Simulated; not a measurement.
# CrCuO4 (Cmcm): energies of magnetic orders

Which of a few magnetic orders of CrCuO4 (Cmcm) is lowest at one geometry?

Program: an electronic-structure code. Level of theory: DFT r²SCAN, scalar-relativistic, plane waves, PAW. These are calculated values, not measurements.

The runs add the D3(BJ) dispersion term to the functional named.

### Step 1. The starting structure

Symmetry: Cmcm, No. 63, orthorhombic system. Conventional cell: a = 5.410 Å, b = 8.687 Å, c = 5.843 Å, α = 90.00°, β = 90.00°, γ = 90.00°. Cr (site symmetry m2m) is surrounded by 4 O at 1.59 to 1.72 Å. Around Cu (site symmetry 2/m) lie 4 O at 1.96 Å. O (site symmetry m) is surrounded by 1 Cr at 1.72 Å and 2 Cu at 1.96 Å. Around O (site symmetry m) lie 1 Cr at 1.59 Å.

Structure file:

```
Cr Cu O
1.0
     2.70487   -4.34364    0.00000
     2.70487    4.34364    0.00000
     0.00000    0.00000    5.84303
Cr Cu O
2 2 8
Direct
  0.63247 0.36753 0.25000
  0.36753 0.63247 0.75000
  0.00000 0.00000 0.50000
  0.00000 0.00000 0.00000
  0.74173 0.78109 0.75000
  0.25827 0.21891 0.25000
  0.78109 0.74173 0.25000
  0.21891 0.25827 0.75000
  0.26163 0.73837 0.97149
  0.73837 0.26163 0.47149
  0.26163 0.73837 0.52851
  0.73837 0.26163 0.02851
```

An earlier run at r²SCAN left this cell at 11.442 Å³/atom and 0.03 GPa (6×6×4 mesh).

### Step 2. Antiferromagnetic, in the cell as typed

input.yaml reads:

```yaml
crystal:
  lattice:
    - [2.7048731246, -4.3436407434, 0.0]
    - [2.7048731246, 4.3436407434, 0.0]
    - [0.0, 0.0, 5.8430259976]
  atoms:
    - { symbol: Cr, position: [0.6324746795, 0.3675253205, 0.25] }
    - { symbol: Cr, position: [0.3675253205, 0.6324746795, 0.75] }
    - { symbol: Cu, position: [0.0, 0.0, 0.5], spin: 1.0 }
    - { symbol: Cu, position: [0.0, 0.0, 0.0], spin: -1.0 }
    - { symbol: O, position: [0.7417349351, 0.7810917462, 0.75] }
    - { symbol: O, position: [0.2582650649, 0.2189082538, 0.25] }
    - { symbol: O, position: [0.7810917462, 0.7417349351, 0.25] }
    - { symbol: O, position: [0.2189082538, 0.2582650649, 0.75] }
    - { symbol: O, position: [0.2616294194, 0.7383705806, 0.9714869076] }
    - { symbol: O, position: [0.7383705806, 0.2616294194, 0.4714869076] }
    - { symbol: O, position: [0.2616294194, 0.7383705806, 0.5285130924] }
    - { symbol: O, position: [0.7383705806, 0.2616294194, 0.0285130924] }
basis:
  ecutwfc: 500
  ecutrho_ratio: 4
kpoints:
  mp_grid: { grid: [6, 6, 4] }
hamiltonian:
  xc: r2scan
  dispersion: d3bj
scf:
  occupations: { method: gaussian, width: 0.05 }
  lower_state_search: "off"
output:
  forces: true
  stress: true
  eigenvalues: true
  populations: true
magnetization:
  spin_polarized: true
```

Command:

```console
dft run input.yaml --threads 8 --pin off --max-ram 22528MiB --backend cpu --events-out ev --progress --plain --runs-dir out
```

Log, shortened:

```text
Warning: the engine holds no damping parameters fitted to this dispersion correction and functional, so the run takes those fitted to r2scan beside the three-body term, which d3bj leaves out (hamiltonian.dispersion, under Limitations)
Warning: RAYON_NUM_THREADS=8 ignored (pool sized by the plan → 8); use --threads N
[...]
Pseudopotentials: kind: paw
Pseudopotential: Cr, paw, valence charge 14, recommended cutoff 500 eV (meta_gga), Cr.paw
Pseudopotential: Cu, paw, valence charge 19, recommended cutoff 500 eV (meta_gga), Cu.paw
Pseudopotential: O, paw, valence charge 6, recommended cutoff 500 eV (meta_gga), O.paw
Functional definition: r2SCAN
[...]
Crystal: 12 atoms, lattice volume = 137.299 Å³
Basis set: ecut = 500 eV, 3487 PW (Γ), exchange–correlation on 160×160×180 points (64 copies of the dense FFT grid, shifted against one another)
Bands: 70, of which v1, the nominal top of the filled ones, is band 57 counted from 1 (56 counted from 0)
Symmetry: 4 space group operations
Space group: C2/m (ITA 12), of the structure as read, at distance tolerance 5.2e-5 Å
Magnetic group: BNS 63.463 (UNI 561), of the structure as read, at distance tolerance 5.2e-5 Å
k-points: 47 of 144
[...]
Starting moments: Σ|m| = 2 μB on 2 of 12 sites
Starting magnetic order: altermagnet, d-wave, planar spin-momentum locking; spin-degenerate planes through Γ normal to [0 0 1], [1 -1 0] of the run's lattice
[...]
SCF converged after 19 iterations
Magnetization: 0.0000 μB (57.0000 up, 57.0000 down)
Absolute magnetization: 2.0008 μB (∫|ρ↑−ρ↓|, with the PAW one-centre terms)
Spin contamination: 0.9802 ħ² per cell (⟨S²⟩ above its minimum at these occupations)
[...]
Free energy (F): -24574.128569 eV
[...]
E sigma→0 (E₀):  -24574.128569 eV
Fermi energy:    7.110595 eV
[...]
--- Forces (eV/Å), atoms counted from 1 ---
  atom   1  Cr     0.00000000    -0.04416139     0.00000009
  atom   2  Cr     0.00000000     0.04416139    -0.00000009
  atom   3  Cu     0.00000000     0.00000000     0.00000000
  atom   4  Cu     0.00000000     0.00000000     0.00000000
  atom   5  O      0.08058316     0.00164319     0.00000015
  atom   6  O     -0.08058316    -0.00164319    -0.00000015
  atom   7  O      0.08058316    -0.00164319    -0.00000015
  atom   8  O     -0.08058316     0.00164319     0.00000015
[...]
--- Stress (GPa, compression-positive) ---
        0.011087       0.000000       0.000000
        0.000000       0.081061      -0.000001
        0.000000      -0.000001       0.338248
  P = ⅓ Tr σ = 0.1435 GPa (1.435 kbar)
--- Band table (eV; the first three rows and the last of 94) ---
[...]
--- Löwdin populations: 12 sites ---
  site symbol       q [e]    m [muB]
     0     Cr     12.6216    -0.0000
     1     Cr     12.6216    -0.0000
     2     Cu     17.6790     0.6157
     3     Cu     17.6790    -0.6157
     4      O      6.7385     0.0000
     5      O      6.7385     0.0000
     6      O      6.7385     0.0000
     7      O      6.7385     0.0000
     8      O      6.4686    -0.0566
     9      O      6.4686     0.0566
    10      O      6.4686     0.0566
    11      O      6.4686    -0.0566
  spilling = 0.005003 (of n_electrons = 114.000000)
```

Run time: 15 s. Hardware: 8 threads of Intel Xeon 6975P-C (Granite Rapids), shared host; peak memory 1.7 GiB.

Result: volume 11.442 Å³/atom, pressure 0.14 GPa, mesh gap 0.70 eV, moments in the atoms' spheres Cu 0.67, -0.67 μB.

In this order, neighbours among magnetic atoms: 0 of 2 parallel, 6 of 6 parallel (shell by shell, nearest first).

### Step 3. No spin polarisation

Edit input.yaml of step 2 so:

```diff
@@ -8,4 +8,4 @@
     - { symbol: Cr, position: [0.3675253205, 0.6324746795, 0.75] }
-    - { symbol: Cu, position: [0.0, 0.0, 0.5], spin: 1.0 }
-    - { symbol: Cu, position: [0.0, 0.0, 0.0], spin: -1.0 }
+    - { symbol: Cu, position: [0.0, 0.0, 0.5] }
+    - { symbol: Cu, position: [0.0, 0.0, 0.0] }
     - { symbol: O, position: [0.7417349351, 0.7810917462, 0.75] }
@@ -28,3 +28,2 @@
   occupations: { method: gaussian, width: 0.05 }
-  lower_state_search: "off"
 output:
@@ -33,4 +32 @@
   eigenvalues: true
-  populations: true
-magnetization:
-  spin_polarized: true
```

Command:

```console
dft run input.yaml --threads 8 --pin off --max-ram 22528MiB --backend cpu --events-out ev --progress --plain --runs-dir out
```

Log, shortened:

```text
Warning: the engine holds no damping parameters fitted to this dispersion correction and functional, so the run takes those fitted to r2scan beside the three-body term, which d3bj leaves out (hamiltonian.dispersion, under Limitations)
Warning: RAYON_NUM_THREADS=8 ignored (pool sized by the plan → 8); use --threads N
[...]
Pseudopotentials: kind: paw
Pseudopotential: Cr, paw, valence charge 14, recommended cutoff 500 eV (meta_gga), Cr.paw
Pseudopotential: Cu, paw, valence charge 19, recommended cutoff 500 eV (meta_gga), Cu.paw
Pseudopotential: O, paw, valence charge 6, recommended cutoff 500 eV (meta_gga), O.paw
Functional definition: r2SCAN
[...]
Crystal: 12 atoms, lattice volume = 137.299 Å³
Basis set: ecut = 500 eV, 3487 PW (Γ), exchange–correlation on 160×160×180 points (64 copies of the dense FFT grid, shifted against one another)
Bands: 69, of which v1, the nominal top of the filled ones, is band 57 counted from 1 (56 counted from 0)
Symmetry: 8 space group operations
[...]
SCF iter  12: F=-24573.460424 eV  HF=-24573.460424 eV  |F-HF|=2.18e-9  |Δ(HF+E_count)|=   3.61e-9  Δρ=2.01e-6  dr2=3.76e-9  dr2_τ=2.84e-10  ethr=8.77e-11  ⟨swp⟩=9.4  Hψ=9865  notcnv=0
[...]
SCF converged after 12 iterations
Free energy (F): -24573.460424 eV
[...]
E sigma→0 (E₀):  -24573.453870 eV
Entropy (-TS):   -0.013109 eV (-1.092 meV/atom)
Fermi energy:    6.868589 eV
[...]
--- Forces (eV/Å), atoms counted from 1 ---
  atom   1  Cr     0.00000000    -0.16039612    -0.00000000
  atom   2  Cr     0.00000000     0.16039612     0.00000000
  atom   3  Cu    -0.00000000     0.00000000     0.00000000
  atom   4  Cu     0.00000000     0.00000000     0.00000000
  atom   5  O      0.44786411    -0.07264482    -0.00000000
  atom   6  O     -0.44786411     0.07264482     0.00000000
  atom   7  O      0.44786411     0.07264482     0.00000000
  atom   8  O     -0.44786411    -0.07264482    -0.00000000
[...]
--- Stress (GPa, compression-positive) ---
        0.277428       0.000000      -0.000000
        0.000000       0.413543       0.000000
       -0.000000       0.000000       0.397237
  P = ⅓ Tr σ = 0.3627 GPa (3.627 kbar)
--- Band table (eV; the first three rows and the last of 39) ---
[...]
```

Run time: 3.6 s. Hardware: 8 threads of Intel Xeon 6975P-C (Granite Rapids), shared host; peak memory 1.4 GiB.

Read off: volume 11.442 Å³/atom, pressure 0.36 GPa, a metal on this mesh.

### Step 4. Comparison

| order | above the lowest (meV/atom) | largest moment (μB) | pressure (GPa) | gap on the mesh (eV) | order kept |
| --- | --- | --- | --- | --- | --- |
| ferromagnetic | 0.4 | 0.68 | 0.0 | 0.53 | yes |
| antiferromagnetic, in the cell as typed | 0.0 | 0.67 | 0.1 | 0.70 | yes |
| no spin polarisation | 56.2 | 0.00 | 0.4 | 0.00 | yes |

The first row is the run of the earlier session that started with parallel moments (-2047.8437 eV/atom).

The work goes on in this order: antiferromagnetic, in the cell as typed, the lowest.

### Step 5. Seeking zero pressure in the chosen order

Edit input.yaml of step 3 so:

```diff
@@ -8,4 +8,4 @@
     - { symbol: Cr, position: [0.3675253205, 0.6324746795, 0.75] }
-    - { symbol: Cu, position: [0.0, 0.0, 0.5] }
-    - { symbol: Cu, position: [0.0, 0.0, 0.0] }
+    - { symbol: Cu, position: [0.0, 0.0, 0.5], spin: 0.74 }
+    - { symbol: Cu, position: [0.0, 0.0, 0.0], spin: -0.74 }
     - { symbol: O, position: [0.7417349351, 0.7810917462, 0.75] }
@@ -32 +32,14 @@
   eigenvalues: true
+  populations: true
+magnetization:
+  spin_polarized: true
+relax:
+  f_tol: 0.01
+  max_steps: 30
+  cell: { stress_tol: 0.05 }
+checkpoint:
+  read: start.run
+  write: ck
+  compress: false
+  write_wavefunctions: false
+  write_every: 100000
```

start.run is the folder with the converged state of an earlier run on this cell.

Command:

```console
dft run input.yaml --threads 8 --pin off --max-ram 22528MiB --backend cpu --events-out ev --progress --plain --runs-dir out
```

Log, shortened:

```text
Warning: the engine holds no damping parameters fitted to this dispersion correction and functional, so the run takes those fitted to r2scan beside the three-body term, which d3bj leaves out (hamiltonian.dispersion, under Limitations)
Warning: checkpoint.read: spin seed differs: saved f7b890b0041f…, current 2945f1d02de4…; the loaded state replaces the seed-built initial guess (but the starting_ns of a DFT+U solve that opens without the state's occupation matrices), so the run may converge into the producing seed's [...]
Warning: RAYON_NUM_THREADS=8 ignored (pool sized by the plan → 8); use --threads N
[...]
Pseudopotentials: kind: paw
Pseudopotential: Cr, paw, valence charge 14, recommended cutoff 500 eV (meta_gga), Cr.paw
Pseudopotential: Cu, paw, valence charge 19, recommended cutoff 500 eV (meta_gga), Cu.paw
Pseudopotential: O, paw, valence charge 6, recommended cutoff 500 eV (meta_gga), O.paw
Functional definition: r2SCAN
[...]
Crystal: 12 atoms, lattice volume = 137.299 Å³
Basis set: ecut = 500 eV, 3487 PW (Γ), exchange–correlation on 160×160×180 points (64 copies of the dense FFT grid, shifted against one another)
[...]
    - { symbol: Cu, position: [1.1281040596781921e-20, 1.5441153570109307e-20, 2.2420775429197073e-44] }
    - { symbol: O, position: [0.7422095569037376, 0.7826797671408009, 0.7500000034102008] }
    - { symbol: O, position: [0.25779044309626237, 0.2173202328591992, 0.24999999658979916] }
    - { symbol: O, position: [0.7826797671408009, 0.7422095569037376, 0.24999999658979916] }
    - { symbol: O, position: [0.2173202328591992, 0.25779044309626237, 0.7500000034102008] }
    - { symbol: O, position: [0.26162421244979994, 0.7383757875502001, 0.9706513284416135] }
    - { symbol: O, position: [0.7383757918557972, 0.2616242081442028, 0.4706512526585967] }
    - { symbol: O, position: [0.2616242081442028, 0.7383757918557973, 0.5293487473414032] }
    - { symbol: O, position: [0.7383757875502, 0.2616242124498, 0.0293486715583865] }
--- Löwdin populations: 12 sites ---
  site symbol       q [e]    m [muB]
     0     Cr     12.6213     0.0000
     1     Cr     12.6213     0.0000
     2     Cu     17.6790     0.6153
     3     Cu     17.6790    -0.6153
     4      O      6.7390    -0.0000
     5      O      6.7390    -0.0000
     6      O      6.7390    -0.0000
     7      O      6.7390    -0.0000
     8      O      6.4682    -0.0560
     9      O      6.4682     0.0560
    10      O      6.4682     0.0560
    11      O      6.4682    -0.0560
  spilling = 0.005005 (of n_electrons = 114.000000)
```

Wall time 27 s (8 threads of Intel Xeon 6975P-C (Granite Rapids), shared host); peak memory 1.8 GiB.

The steps of the relaxation:

| step | energy from step 1 (meV/atom) | largest force component (eV/Å) | pressure (GPa) | volume (Å³/atom) |
| --- | --- | --- | --- | --- |
| 1 | 0.0 | 0.081 | 0.14 | 11.442 |
| 2 | -0.1 | 0.035 | 0.05 | 11.467 |
| 3 | -0.1 | 0.009 | -0.01 | 11.478 |
| 4 | -0.1 | 0.009 | -0.01 | 11.478 |

Step 1 is the start. Step 4 repeats the geometry before it on a plane-wave basis chosen anew for the final cell, which leaves the energy as it was.

Read off: volume 11.478 Å³/atom, pressure -0.01 GPa, mesh gap 0.71 eV, moments in the atoms' spheres Cu 0.67, -0.67 μB.

### Step 6. Summary of results

| quantity | value |
| --- | --- |
| orders tried | 3 |
| lowest | antiferromagnetic, in the cell as typed |
| largest moment there | 0.67 μB |
| next above it | ferromagnetic, 0.4 meV/atom |
| volume in the chosen order | 11.48 Å³/atom at -0.01 GPa |

In words: Of the orders that kept their pattern, the lowest is: antiferromagnetic, in the cell as typed. The next lies 0.4 meV/atom higher, too close to settle here. Only these orders were tried, at zero temperature; the one found in experiment may not be among them.
